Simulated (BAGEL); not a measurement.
**HF/6-31G(d) (density fitting with cc-pvqz-jkfit, spherical functions) run of SiHCl3 (trichlorosilane)**

What is the energy change on altering one bond length of SiHCl3 (trichlorosilane) at HF/6-31G* (density fitting with cc-pvqz-jkfit, spherical functions)? 

The calculation is run with BAGEL 1.2.2.

9 further runs of the same task are left out: 5 that didn't finish, 4 set aside as unsound or not needed.

**Measured values to compare with.**

From NIST CCCBDB, for the gas: dipole moment 0.86 D.

The results are compared with them further down.

## 1. Starting point

SiHCl3 has 5 atoms, charge 0, and is taken as a singlet. SMILES: `Cl[SiH](Cl)Cl`. The coordinates come from a PBE0-D4/def2-TZVP relaxation.

Bond lengths: Cl1–Si2 2.030 Å, Si2–Cl3 2.030 Å, Si2–Cl4 2.030 Å, Si2–H5 1.469 Å. Angles: Cl1–Si2–Cl3 109.5°, Cl1–Si2–Cl4 109.5°, Cl3–Si2–Cl4 109.5°, Cl1–Si2–H5 109.5°, Cl3–Si2–H5 109.4°, Cl4–Si2–H5 109.4°.

## 2. The energy at HF/6-31G(d) (density fitting with cc-pvqz-jkfit, spherical functions)

File hf.json:

```json
{ "bagel": [

{
  "title": "molecule",
  "basis": "6-31gs.json",
  "df_basis": "cc-pvqz-jkfit",
  "angstrom": true,
  "geometry": [
    { "atom": "Cl", "xyz": [       1.690930,      -0.571430,       0.891880 ] },
    { "atom": "Si", "xyz": [      -0.081300,      -0.012690,       0.075440 ] },
    { "atom": "Cl", "xyz": [       0.017700,       1.933700,      -0.491290 ] },
    { "atom": "Cl", "xyz": [      -0.476020,      -1.170520,      -1.544190 ] },
    { "atom": "H", "xyz": [      -1.151310,      -0.179060,       1.068150 ] }
  ]
},

{ "title": "hf", "charge": 0 },

{ "title": "print", "file": "orbitals.molden", "orbitals": true }

]}
```

The basis set 6-31G* is read from a file made from the Basis Set Exchange's data (not shown).

Started as:

```bash
$ BAGEL_NUM_THREADS=1 BAGEL hf.json > hf.out
```

Log:

```text
* using 1 threads per process

  ===============================================================
  ===============================================================

  *** Geometry ***

  { "atom" : "Cl", "xyz" : [      3.195395,     -1.079846,      1.685409 ] },
  { "atom" : "Si", "xyz" : [     -0.153635,     -0.023981,      0.142561 ] },
  { "atom" : "Cl", "xyz" : [      0.033448,      3.654163,     -0.928404 ] },
  { "atom" : "Cl", "xyz" : [     -0.899547,     -2.211962,     -2.918096 ] },
  { "atom" : "H", "xyz" : [     -2.175661,     -0.338374,      2.018511 ] },

  Number of auxiliary basis functions:      643

  Since a DF basis is specified, we compute 2- and 3-index integrals:
    o Being stored without compression. Storage requirement is 0.028 GB

  Number of basis functions:       74
  Number of electrons      :       66

    * METHOD: MOLECULE                             0.43

  *** RHF ***

  === Nuclear Repulsion ===
   338.9908477643

      * DIIS with orbital gradients will be used.

  === RHF iteration (6-31gs.json) ===
      0      -1667.99924284          0.01070948           0.12
      1      -1668.07168821          0.00546242           0.12
      2      -1668.08940627          0.00080763           0.12
      3      -1668.09008174          0.00013257           0.12
      4      -1668.09010526          0.00003830           0.12
      5      -1668.09010735          0.00000873           0.12
      6      -1668.09010745          0.00000144           0.12
      7      -1668.09010745          0.00000030           0.12
      8      -1668.09010745          0.00000009           0.12
      9      -1668.09010745          0.00000002           0.12
     10      -1668.09010745          0.00000001           0.12
    * SCF iteration converged.

    * Permanent dipole moment:
           (    0.378254,     0.058941,    -0.350976) a.u.

    * METHOD: HF                                   1.51

    * METHOD: PRINT                                0.01

  ===============================================================
```

It took 2.1 s on 1 thread of Arm Neoverse V1, shared host; peak memory 0.14 GiB.

## 3. The distorted shape

File hf.json:

```json
{ "bagel" : [

{
  "title" : "molecule",
  "basis" : "6-31gs.json",
  "df_basis" : "cc-pvqz-jkfit",
  "angstrom" : true,
  "geometry" : [
    { "atom" : "Cl", "xyz" : [    1.611732,   -2.128501,    1.345252 ] },
    { "atom" : "Si", "xyz" : [   -0.160498,   -1.569761,    0.528812 ] },
    { "atom" : "Cl", "xyz" : [    0.017700,    1.933700,   -0.491290 ] },
    { "atom" : "Cl", "xyz" : [   -0.555218,   -2.727591,   -1.090818 ] },
    { "atom" : "H", "xyz" : [   -1.230508,   -1.736131,    1.521522 ] }
  ]
},
{ "title" : "hf" },
{ "title" : "print", "file" : "orbitals.molden", "orbitals" : true }

]}
```

The basis set 6-31G* is read from a file made from the Basis Set Exchange's data (not shown).

Started as:

```bash
$ BAGEL_NUM_THREADS=1 BAGEL hf.json > hf.out
```

Log:

```text
* using 1 threads per process

  ===============================================================
  ===============================================================

  *** Geometry ***

  { "atom" : "Cl", "xyz" : [      3.045732,     -4.022284,      2.542158 ] },
  { "atom" : "Si", "xyz" : [     -0.303297,     -2.966418,      0.999310 ] },
  { "atom" : "Cl", "xyz" : [      0.033448,      3.654163,     -0.928404 ] },
  { "atom" : "Cl", "xyz" : [     -1.049210,     -5.154400,     -2.061347 ] },
  { "atom" : "H", "xyz" : [     -2.325323,     -3.280812,      2.875260 ] },

  Number of auxiliary basis functions:      643

  Since a DF basis is specified, we compute 2- and 3-index integrals:
    o Being stored without compression. Storage requirement is 0.028 GB

  Number of basis functions:       74
  Number of electrons      :       66

    * METHOD: MOLECULE                             0.43

  *** RHF ***

  === Nuclear Repulsion ===
   282.6761699157

      * DIIS with orbital gradients will be used.

  === RHF iteration (6-31gs.json) ===
      0      -1667.73001519          0.01262326           0.13
      1      -1667.77296574          0.01227264           0.11
      2      -1667.91163077          0.00152763           0.12
      3      -1667.91485335          0.00049210           0.12
      4      -1667.91526280          0.00013733           0.12
      5      -1667.91530247          0.00003479           0.12
      6      -1667.91530553          0.00001115           0.13
      7      -1667.91530584          0.00000347           0.12
      8      -1667.91530587          0.00000132           0.12
      9      -1667.91530588          0.00000087           0.12
     10      -1667.91530588          0.00000050           0.13
     11      -1667.91530589          0.00000024           0.13
     12      -1667.91530589          0.00000008           0.13
     13      -1667.91530589          0.00000003           0.12
     14      -1667.91530589          0.00000001           0.12
     15      -1667.91530589          0.00000000           0.12
    * SCF iteration converged.

    * Permanent dipole moment:
           (    0.416030,     3.179205,    -1.151929) a.u.

    * METHOD: HF                                   2.16

    * METHOD: PRINT                                0.01

  ===============================================================
```

Run time: 2.7 s. Hardware: 1 thread of Arm Neoverse V1, shared host; peak memory 0.14 GiB.

## 4. Results

At HF/6-31G* (density fitting with cc-pvqz-jkfit, spherical functions):

| quantity | value |
| --- | --- |
| first shape: total energy | -1668.09011 Eh |
| first shape: dipole moment | 1.32 D |
| first shape: HOMO energy | -12.82 eV |
| first shape: LUMO energy | 3.65 eV |
| first shape: HOMO–LUMO gap | 16.47 eV |
| distorted shape: total energy | -1667.91531 Eh |
| distorted shape: dipole moment | 8.66 D |
| distorted shape: HOMO energy | -9.59 eV |
| distorted shape: LUMO energy | -2.70 eV |
| distorted shape: HOMO–LUMO gap | 6.89 eV |
| energy change with the Si2–Cl3 bond stretched from 2.030 to 3.653 Å | 4.757 eV |

One bond (distorted shape) is far stretched, which a spin-restricted single reference describes badly; a broken-symmetry solution may lie lower. With the Si2–Cl3 bond stretched from 2.030 to 3.653 Å the energy rises by 4.76 eV (459 kJ/mol). The first shape isn't relaxed at this level, so the change isn't measured from a minimum. A restricted reference can't describe the breaking bond well at this length. The measured dipole moment is 0.86 D (NIST CCCBDB); the computed value is 0.46 D (53 %) too high.
